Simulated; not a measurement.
# AlAs (singlet): the correlation ladder at distance Al1–As2 = 2.701 Å, cc-pVDZ

Aim: climb from Hartree-Fock through coupled cluster and multireference methods for AlAs (singlet) at one geometry and basis, and see what each rung misses.

Program: an electronic-structure code, Gaussian basis. Level of theory: cc-pVDZ, core rule «outside noble gas», up to 19 orbitals frozen. These are calculated values, not measurements.

To be run: UHF; CCSD(T) on RHF; CCSD(T) on UHF; BCCD(T) on RHF; CISD; CCSDT(Q) on RHF; CCSDT(Q) on UHF; CCSDTQ on RHF; CASSCF and MRCISD+Q, 2 electrons in 2 orbitals; CASSCF and NEVPT2, 2 electrons in 2 orbitals; CASSCF and MRCISD+Q, 8 electrons in 8 orbitals; CASSCF and NEVPT4(SD), 8 electrons in 8 orbitals; CASSCF and NEVPT2, 8 electrons in 8 orbitals.

30 further runs of the same task are left out: 6 for a known fault of the program, 20 that didn't finish, 4 set aside as unsound or not needed.

**1. What is computed**

The geometry derives from a PBE0/def2-TZVP stationary point (not a proven minimum). One bond is set to the value named and the two fragments are kept rigid. No spin-orbit coupling is included. The filled d shell of As may be among the frozen orbitals whatever the setting's name suggests; the logs give the count.

2 atoms, charge 0, spin multiplicity 1.

Atoms are counted from 1 here; the program's logs count them from 0.

Bond lengths: Al1–As2 2.701 Å.

In the tables R marks a restricted determinant and U an unrestricted one; 'pair' is the active space of 2 electrons in 2 orbitals; 'valence' is the active space of 8 electrons in 8 orbitals; energies count from the table's Hartree-Fock row.

**2. UHF**

Input file in.yaml:

```yaml
crystal:
  periodic: [false, false, false]
  atoms:
    - {symbol: Al, position_ang: [0.000000, 0.000000, 0.000000]}
    - {symbol: As, position_ang: [0.000000, 0.000000, 2.701000]}
basis:
  gaussian: {orbitals: cc-pVDZ}
magnetization: {spin_polarized: true, initial_magnetization: 0}
hamiltonian: {xc: hf}
output: {orbitals: {seedname: orbitals}}
```

The run is started by

```
> dft run in.yaml --threads 1 --pin off --events-out ev --progress --plain --max-ram 2393MiB
```

What it wrote:

```text
Functional definition: HF
  name "HF"
  cite "Fock, Z. Phys. 61, 126 (1930) doi:10.1007/BF01340294"
  parent pbe
  exchange = exact_x
  correlation = 0
511 factors; integrals over basis functions are off by at most 8.9e-4 eV
mean field evaluation 1: about -67372.1396 eV, gradient 1.2e1 eV
mean field evaluation 2: about -67372.1406 eV, gradient 1.2e1 eV
mean field evaluation 4: about -67374.3250 eV, gradient 1.1e0 eV
mean field evaluation 8: about -67374.3671 eV, gradient 5.0e-4 eV
mean field evaluation 16: about -67374.3668 eV, gradient 1.5e-4 eV
mean field evaluation 32: about -67376.8923 eV, gradient 4.7e-4 eV
mean field evaluation 64: about -67376.2862 eV, gradient 1.6e-2 eV
mean field evaluation 96: about -67376.8808 eV, gradient 1.8e-1 eV
mean field evaluation 128: about -67375.4671 eV, gradient 5.3e0 eV
mean field evaluation 160: about -67376.2890 eV, gradient 2.9e-1 eV
mean field evaluation 192: about -67375.6656 eV, gradient 6.9e-1 eV
mean field evaluation 224: about -67376.2548 eV, gradient 1.4e0 eV
mean field evaluation 256: about -67375.6599 eV, gradient 2.1e0 eV
mean field evaluation 288: about -67373.3893 eV, gradient 1.5e0 eV
mean field evaluation 320: about -67374.9179 eV, gradient 6.9e0 eV
mean field evaluation 352: about -67374.3564 eV, gradient 4.8e-1 eV
mean field evaluation 384: about -67375.9981 eV, gradient 1.7e0 eV
mean field -67376.89233045 eV, -2476.0551234463 hartree, gradient 8.2e-6 eV, S^2 1.064045; 9 other end points of the search recorded, 0 dependent functions left out
reference -67376.89233045 eV, -2476.0551234463 hartree; 23, 23 occupied and 22, 22 virtual orbitals, 511 factors
Total energy: -67376.89233045 eV, -2476.0551234463 hartree
```

Run time: 7.5 s. Hardware: 1 thread of Arm Neoverse V1, shared host.

From the report: ⟨S²⟩ of the determinant 1.064 (pure singlet: 0.00). The determinant is far from a pure spin state, so its energy mixes those of several spin states (harmless only where they are near-degenerate, as at dissociation).

The unrestricted solution breaks the spin symmetry, so the restricted determinant is unstable here.

**3. CCSD(T) on RHF**

Input file in.yaml:

```yaml
crystal:
  periodic: [false, false, false]
  atoms:
    - {symbol: Al, position_ang: [0.000000, 0.000000, 0.000000]}
    - {symbol: As, position_ang: [0.000000, 0.000000, 2.701000]}
basis:
  gaussian: {orbitals: cc-pVDZ}
magnetization: {spin_polarized: false}
correlation: {method: ccsd_t, electrons: outside_noble_gas}
```

The command is unchanged.

What it wrote (excerpt; [...] marks lines left out):

```text
Functional definition: HF
  name "HF"
  cite "Fock, Z. Phys. 61, 126 (1930) doi:10.1007/BF01340294"
  parent pbe
[...]
511 factors; integrals over basis functions are off by at most 8.9e-4 eV
[...]
mean field -67375.62274145 eV, -2476.0084669109 hartree, gradient 2.1e-6 eV, S^2 0.000000; 9 other end points of the search recorded, 0 dependent functions left out; unrestricted orbitals would lower it
determinant -67375.62274145 eV, -2476.0084669109 hartree, with singles and doubles -67379.84144324 eV, -2476.1635013422 hartree
determinant -67374.36681658 eV, -2475.9623125232 hartree, with singles and doubles -67379.19370944 eV, -2476.1396975641 hartree
[...]
unrestricted determinant -67376.89233045 eV, -2476.0551234461 hartree, S^2 1.0641
19 core orbitals not correlated: weight in the atoms' cores, before any rotation towards them, 1.000 or more for the frozen orbitals, at most 0.000 for the correlated occupied ones
reference -67375.62274145 eV, -2476.0084669109 hartree; 4, 4 occupied and 22, 22 virtual orbitals, 511 factors
second order -3.23843050 eV of doubles, -0.00000000 eV of singles
cycle   1  -4.21990795 eV  change   -1.2e-3 eV  update   6.2e-3
[...]
cycle  13  -4.23197260 eV  change    4.6e-6 eV  update   3.2e-6
perturbative correction -0.18643713 eV, -0.0068514380 hartree
Total energy: -67380.04115117 eV, -2476.1708404734 hartree
```

Run time: 10 s. Hardware: 1 thread of Arm Neoverse V1, shared host.

From the report: correlation -4.4184 eV; T1 0.022; largest double amplitude 0.21.

**4. CCSD(T) on UHF**

Changes to in.yaml since step 3:

```diff
@@ -7,3 +7,3 @@
   gaussian: {orbitals: cc-pVDZ}
-magnetization: {spin_polarized: false}
+magnetization: {spin_polarized: true, initial_magnetization: 0}
 correlation: {method: ccsd_t, electrons: outside_noble_gas}
```

Launched as before.

What it wrote (excerpt; [...] marks lines left out):

```text
Functional definition: HF
  name "HF"
  cite "Fock, Z. Phys. 61, 126 (1930) doi:10.1007/BF01340294"
  parent pbe
[...]
511 factors; integrals over basis functions are off by at most 8.9e-4 eV
[...]
mean field -67376.89233045 eV, -2476.0551234463 hartree, gradient 3.2e-10 eV, S^2 1.064037; 31 other end points of the search recorded, 0 dependent functions left out
determinant -67376.89233045 eV, -2476.0551234463 hartree, with singles and doubles -67380.66257440 eV, -2476.1936773559 hartree
determinant -67376.33029325 eV, -2476.0344689599 hartree, with singles and doubles -67380.20476065 eV, -2476.1768530108 hartree
determinant -67376.29317235 eV, -2476.0331047922 hartree, with singles and doubles -67380.12263945 eV, -2476.1738351122 hartree
determinant -67376.28158022 eV, -2476.0326787890 hartree, with singles and doubles -67380.18176635 eV, -2476.1760079859 hartree
[...]
determinant -67376.28158022 eV, -2476.0326787890 hartree, with singles and doubles -67380.19848018 eV, -2476.1766222079 hartree
determinant -67376.89121167 eV, -2476.0550823316 hartree, with singles and doubles -67380.66630972 eV, -2476.1938146261 hartree
determinant -67376.89121167 eV, -2476.0550823316 hartree, with singles and doubles -67380.69121873 eV, -2476.1947300153 hartree
19 core orbitals not correlated: weight in the atoms' cores, before any rotation towards them, 1.000 or more for the frozen orbitals, at most 0.000 for the correlated occupied ones
reference -67376.89121167 eV, -2476.0550823316 hartree; 4, 4 occupied and 22, 22 virtual orbitals, 511 factors
second order -2.83920280 eV of doubles, -0.00000000 eV of singles
cycle   1  -3.80000639 eV  change    6.7e-7 eV  update   1.3e-6
perturbative correction -0.19667704 eV, -0.0072277477 hartree
WARN: the results are in doubt because among natural orbitals full CI differs from the method by +1.122 eV
Total energy: -67380.88789509 eV, -2476.2019577385 hartree
In doubt: among natural orbitals full CI differs from the method by +1.122 eV
```

Wall time 40 s (1 thread of Arm Neoverse V1, shared host).

From the report: ⟨S²⟩ of the determinant 1.017 (pure singlet: 0.00); correlation -3.9967 eV; T1 0.020; largest double amplitude 0.13. The determinant is far from a pure spin state, so its energy mixes those of several spin states (harmless only where they are near-degenerate, as at dissociation). Mind the lines of doubt at the end of the log.

**5. BCCD(T) on RHF**

Input file in.yaml:

```yaml
crystal:
  periodic: [false, false, false]
  atoms:
    - {symbol: Al, position_ang: [0.000000, 0.000000, 0.000000]}
    - {symbol: As, position_ang: [0.000000, 0.000000, 2.701000]}
basis:
  gaussian: {orbitals: cc-pVDZ}
magnetization: {spin_polarized: false}
correlation: {method: bccd_t, electrons: outside_noble_gas}
```

Same command.

What it wrote (excerpt; [...] marks lines left out):

```text
Functional definition: HF
  name "HF"
  cite "Fock, Z. Phys. 61, 126 (1930) doi:10.1007/BF01340294"
  parent pbe
[...]
511 factors; integrals over basis functions are off by at most 8.9e-4 eV
[...]
mean field -67375.62274145 eV, -2476.0084669109 hartree, gradient 2.1e-6 eV, S^2 0.000000; 9 other end points of the search recorded, 0 dependent functions left out; unrestricted orbitals would lower it
determinant -67375.62274145 eV, -2476.0084669109 hartree, with singles and doubles -67379.84144324 eV, -2476.1635013422 hartree
determinant -67374.36681658 eV, -2475.9623125232 hartree, with singles and doubles -67379.19370944 eV, -2476.1396975641 hartree
[...]
unrestricted determinant -67376.89233045 eV, -2476.0551234461 hartree, S^2 1.0641
19 core orbitals not correlated: weight in the atoms' cores, before any rotation towards them, 1.000 or more for the frozen orbitals, at most 0.000 for the correlated occupied ones
reference -67375.62274145 eV, -2476.0084669109 hartree; 4, 4 occupied and 22, 22 virtual orbitals, 511 factors
second order -3.23843050 eV of doubles, -0.00000000 eV of singles
cycle   1  -4.21061649 eV  change    8.1e-3 eV  update   1.2e-2
[...]
cycle  13  -4.22065366 eV  change   -5.1e-7 eV  update   7.5e-6
perturbative correction -0.19597645 eV, -0.0072020016 hartree
Total energy: -67380.03937155 eV, -2476.1707750736 hartree
```

It took 10 s on 1 thread of Arm Neoverse V1, shared host.

From the report: correlation -4.4166 eV; largest double amplitude 0.22.

**6. CISD**

Changes to in.yaml since step 5:

```diff
@@ -7,3 +7,2 @@
   gaussian: {orbitals: cc-pVDZ}
-magnetization: {spin_polarized: false}
-correlation: {method: bccd_t, electrons: outside_noble_gas}
+correlation: {active_space: {ras: {orbitals: [4, 0, 22], electrons: 8, max_holes: 2, max_particles: 2}, fixed_orbitals: true}}
```

Same command.

What it wrote (excerpt; [...] marks lines left out):

```text
Functional definition: HF
  name "HF"
  cite "Fock, Z. Phys. 61, 126 (1930) doi:10.1007/BF01340294"
  parent pbe
[...]
511 factors; integrals over basis functions are off by at most 8.9e-4 eV
[...]
mean field -67375.62274145 eV, -2476.0084669109 hartree, gradient 2.1e-6 eV, S^2 0.000000; 9 other end points of the search recorded, 0 dependent functions left out
reference -67375.62274145 eV, -2476.0084669109 hartree; 23, 23 occupied and 22, 22 virtual orbitals, 511 factors
state -67379.47030141 eV, -2476.1498621316 hartree
Total energy: -67379.47030141 eV, -2476.1498621316 hartree
```

Wall time 2.8 s (1 thread of Arm Neoverse V1, shared host).

From the report: 2,923 determinants.

**7. CCSDT(Q) on RHF**

Input file in.yaml:

```yaml
crystal:
  periodic: [false, false, false]
  atoms:
    - {symbol: Al, position_ang: [0.000000, 0.000000, 0.000000]}
    - {symbol: As, position_ang: [0.000000, 0.000000, 2.701000]}
basis:
  gaussian: {orbitals: cc-pVDZ}
magnetization: {spin_polarized: false}
correlation: {method: ccsdt_q, electrons: outside_noble_gas}
```

Launched as before.

What it wrote (excerpt; [...] marks lines left out):

```text
Functional definition: HF
  name "HF"
  cite "Fock, Z. Phys. 61, 126 (1930) doi:10.1007/BF01340294"
  parent pbe
[...]
848 factors; integrals over basis functions are off by at most 1.9e-7 eV
[...]
mean field -67375.62274954 eV, -2476.0084672083 hartree, gradient 1.6e-6 eV, S^2 0.000000; 10 other end points of the search recorded, 0 dependent functions left out; unrestricted orbitals would lower it
[...]
determinant -67375.62274954 eV, -2476.0084672083 hartree, with singles and doubles -67379.84146363 eV, -2476.1635020915 hartree
determinant -67374.36683944 eV, -2475.9623133632 hartree, with singles and doubles -67379.19372849 eV, -2476.1396982641 hartree
[...]
unrestricted determinant -67376.89234231 eV, -2476.0551238820 hartree, S^2 1.0642
19 core orbitals not correlated: weight in the atoms' cores, before any rotation towards them, 1.000 or more for the frozen orbitals, at most 0.000 for the correlated occupied ones
reference -67375.62274954 eV, -2476.0084672083 hartree; 4, 4 occupied and 22, 22 virtual orbitals, 848 factors
second order -3.23845836 eV of doubles, -0.00000000 eV of singles
cycle   1  -3.83760292 eV  change   -6.0e-1 eV  update   1.0e-1
[...]
cycle  37  -4.57512868 eV  change    1.2e-8 eV  update   1.7e-7
perturbative correction -0.05814639 eV, -0.0021368404 hartree
WARN: these amplitudes may be one of several solutions (largest doubles amplitude 0.78, level shift 0.00 eV)
Total energy: -67380.25602461 eV, -2476.1787369266 hartree
```

Wall time 15 s (1 thread of Arm Neoverse V1, shared host).

From the report: correlation -4.6333 eV; T1 0.020; largest double amplitude 0.78. The report flags that the cluster equations may have other roots.

**8. CCSDT(Q) on UHF**

Changes to in.yaml since step 7:

```diff
@@ -7,3 +7,3 @@
   gaussian: {orbitals: cc-pVDZ}
-magnetization: {spin_polarized: false}
+magnetization: {spin_polarized: true, initial_magnetization: 0}
 correlation: {method: ccsdt_q, electrons: outside_noble_gas}
```

Same command.

What it wrote (excerpt; [...] marks lines left out):

```text
Functional definition: HF
  name "HF"
  cite "Fock, Z. Phys. 61, 126 (1930) doi:10.1007/BF01340294"
  parent pbe
[...]
848 factors; integrals over basis functions are off by at most 1.9e-7 eV
[...]
mean field -67376.89234239 eV, -2476.0551238851 hartree, gradient 3.1e-10 eV, S^2 1.064049; 33 other end points of the search recorded, 0 dependent functions left out
determinant -67376.89234239 eV, -2476.0551238851 hartree, with singles and doubles -67380.66259343 eV, -2476.1936780552 hartree
determinant -67376.33030997 eV, -2476.0344695746 hartree, with singles and doubles -67380.20477660 eV, -2476.1768535967 hartree
determinant -67376.29319030 eV, -2476.0331054516 hartree, with singles and doubles -67380.12265351 eV, -2476.1738356291 hartree
determinant -67376.28159731 eV, -2476.0326794171 hartree, with singles and doubles -67380.18179346 eV, -2476.1760089819 hartree
[...]
determinant -67376.89122303 eV, -2476.0550827494 hartree, with singles and doubles -67380.66632849 eV, -2476.1938153159 hartree
determinant -67376.89122303 eV, -2476.0550827494 hartree, with singles and doubles -67380.69123707 eV, -2476.1947306895 hartree
19 core orbitals not correlated: weight in the atoms' cores, before any rotation towards them, 1.000 or more for the frozen orbitals, at most 0.000 for the correlated occupied ones
reference -67376.89122303 eV, -2476.0550827494 hartree; 4, 4 occupied and 22, 22 virtual orbitals, 848 factors
second order -2.83922253 eV of doubles, -0.00000000 eV of singles
cycle   1  -3.41514263 eV  change   -5.8e-1 eV  update   9.2e-2
[...]
cycle  24  -4.26209051 eV  change    2.2e-7 eV  update   5.1e-7
perturbative correction -0.06533432 eV, -0.0024009921 hartree
WARN: the results are in doubt because among natural orbitals full CI differs from the method by +1.128 eV
Total energy: -67381.21864786 eV, -2476.2141126786 hartree
In doubt: among natural orbitals full CI differs from the method by +1.128 eV
```

It took 60 s on 1 thread of Arm Neoverse V1, shared host.

From the report: ⟨S²⟩ of the determinant 1.017 (pure singlet: 0.00); correlation -4.3274 eV; T1 0.018; largest double amplitude 0.51. The determinant is far from a pure spin state, so its energy mixes those of several spin states (harmless only where they are near-degenerate, as at dissociation). The program marks this result as in doubt; its last lines say why.

**9. CCSDTQ on RHF**

Input file in.yaml:

```yaml
crystal:
  periodic: [false, false, false]
  atoms:
    - {symbol: Al, position_ang: [0.000000, 0.000000, 0.000000]}
    - {symbol: As, position_ang: [0.000000, 0.000000, 2.701000]}
basis:
  gaussian: {orbitals: cc-pVDZ}
magnetization: {spin_polarized: false}
correlation: {method: ccsdtq, electrons: outside_noble_gas}
```

Same command.

What it wrote (excerpt; [...] marks lines left out):

```text
Functional definition: HF
  name "HF"
  cite "Fock, Z. Phys. 61, 126 (1930) doi:10.1007/BF01340294"
  parent pbe
[...]
848 factors; integrals over basis functions are off by at most 1.9e-7 eV
[...]
mean field -67375.62274954 eV, -2476.0084672083 hartree, gradient 1.6e-6 eV, S^2 0.000000; 10 other end points of the search recorded, 0 dependent functions left out; unrestricted orbitals would lower it
[...]
determinant -67375.62274954 eV, -2476.0084672083 hartree, with singles and doubles -67379.84146363 eV, -2476.1635020915 hartree
determinant -67374.36683944 eV, -2475.9623133632 hartree, with singles and doubles -67379.19372849 eV, -2476.1396982641 hartree
[...]
unrestricted determinant -67376.89234231 eV, -2476.0551238820 hartree, S^2 1.0642
19 core orbitals not correlated: weight in the atoms' cores, before any rotation towards them, 1.000 or more for the frozen orbitals, at most 0.000 for the correlated occupied ones
reference -67375.62274954 eV, -2476.0084672083 hartree; 4, 4 occupied and 22, 22 virtual orbitals, 848 factors
second order -3.23845836 eV of doubles, -0.00000000 eV of singles
cycle   1  -3.83760292 eV  change   -6.0e-1 eV  update   1.0e-1
[...]
cycle  49  -4.62516420 eV  change    5.0e-8 eV  update   6.6e-7
WARN: these amplitudes may be one of several solutions (largest doubles amplitude 0.89, level shift 0.00 eV)
Total energy: -67380.24791374 eV, -2476.1784388575 hartree
```

Run time: 78 s. Hardware: 1 thread of Arm Neoverse V1, shared host.

From the report: correlation -4.6252 eV; T1 0.020; largest double amplitude 0.89. The report flags that the cluster equations may have other roots.

**10. CASSCF and MRCISD+Q, 2 electrons in 2 orbitals**

Changes to in.yaml since step 9:

```diff
@@ -7,3 +7,2 @@
   gaussian: {orbitals: cc-pVDZ}
-magnetization: {spin_polarized: false}
-correlation: {method: ccsdtq, electrons: outside_noble_gas}
+correlation: {method: fic_mrcisd_q, electrons: outside_noble_gas, active_space: {window: {electrons: 2, orbitals: 2}}}
```

Launched as before.

What it wrote (excerpt; [...] marks lines left out):

```text
Functional definition: HF
  name "HF"
  cite "Fock, Z. Phys. 61, 126 (1930) doi:10.1007/BF01340294"
  parent pbe
[...]
511 factors; integrals over basis functions are off by at most 8.9e-4 eV
[...]
mean field -67375.62274145 eV, -2476.0084669109 hartree, gradient 2.1e-6 eV, S^2 0.000000; 9 other end points of the search recorded, 0 dependent functions left out; unrestricted orbitals would lower it
reference -67375.62274145 eV, -2476.0084669109 hartree; 23, 23 occupied and 22, 22 virtual orbitals, 511 factors
state -67376.07853393 eV, -2476.0252169758 hartree
contracted CI cycle   1: correlation 0.00000000 eV, 0.0000000000 hartree, residual 1.14e1 eV
contracted CI cycle   2: correlation -3.26699799 eV, -0.1200599617 hartree, residual 2.16e0 eV
contracted CI cycle   3: correlation -3.44090356 eV, -0.1264508733 hartree, residual 8.76e-1 eV
contracted CI cycle   4: correlation -3.46948194 eV, -0.1275011097 hartree, residual 3.70e-1 eV
[...]
contracted CI cycle  12: correlation -3.52420091 eV, -0.1295119945 hartree, residual 1.34e-2 eV
contracted CI cycle  13: correlation -3.52420842 eV, -0.1295122708 hartree, residual 8.24e-3 eV
contracted CI cycle  14: correlation -3.52421179 eV, -0.1295123944 hartree, residual 5.40e-3 eV
contracted CI cycle  15: correlation -3.52421292 eV, -0.1295124362 hartree, residual 2.42e-3 eV
contracted CI cycle  16: correlation -3.52421312 eV, -0.1295124435 hartree, residual 1.01e-3 eV
state -67376.02995993 eV, -2476.0234319142 hartree; corrected -67380.03774560 eV, -2476.1707153209 hartree
state -67376.02995993 eV, -2476.0234319142 hartree; corrected -67380.03774560 eV, -2476.1707153209 hartree
the orbitals are reached from a further start. From the first start the search ends at -67376.07850575 eV, -2476.0252159401 hartree
WARN: the results are in doubt because another end's mean lies 0.049 eV lower, and its corrected mean 0.018 eV higher
Total energy: -67380.03774560 eV, -2476.1707153209 hartree
In doubt: another end's mean lies 0.049 eV lower, and its corrected mean 0.018 eV higher
```

Wall time 8 s (1 thread of Arm Neoverse V1, shared host).

From the report: 2 determinants; active occupations 1.96, 0.04. The program marks this result as in doubt; its last lines say why.

**11. CASSCF and NEVPT2, 2 electrons in 2 orbitals**

Input file in.yaml:

```yaml
crystal:
  periodic: [false, false, false]
  atoms:
    - {symbol: Al, position_ang: [0.000000, 0.000000, 0.000000]}
    - {symbol: As, position_ang: [0.000000, 0.000000, 2.701000]}
basis:
  gaussian: {orbitals: cc-pVDZ}
correlation: {method: sc_nevpt2, electrons: outside_noble_gas, active_space: {window: {electrons: 2, orbitals: 2}}}
```

The command is unchanged.

What it wrote (excerpt; [...] marks lines left out):

```text
Functional definition: HF
  name "HF"
  cite "Fock, Z. Phys. 61, 126 (1930) doi:10.1007/BF01340294"
  parent pbe
[...]
511 factors; integrals over basis functions are off by at most 8.9e-4 eV
[...]
mean field -67375.62274145 eV, -2476.0084669109 hartree, gradient 2.1e-6 eV, S^2 0.000000; 9 other end points of the search recorded, 0 dependent functions left out; unrestricted orbitals would lower it
reference -67375.62274145 eV, -2476.0084669109 hartree; 23, 23 occupied and 22, 22 virtual orbitals, 511 factors
state -67376.07853393 eV, -2476.0252169758 hartree
state -67376.07853393 eV, -2476.0252169758 hartree; corrected -67378.89263776 eV, -2476.1286333838 hartree
state -67376.02995993 eV, -2476.0234319142 hartree
state -67376.02995993 eV, -2476.0234319142 hartree; corrected -67378.87832273 eV, -2476.1281073162 hartree
state -67376.07853393 eV, -2476.0252169758 hartree; corrected -67378.89263776 eV, -2476.1286333838 hartree
Total energy: -67378.89263776 eV, -2476.1286333838 hartree
```

Run time: 8 s. Hardware: 1 thread of Arm Neoverse V1, shared host.

From the report: 2 determinants; active occupations 1.92, 0.08.

(Part 1 of 2 ends here.)
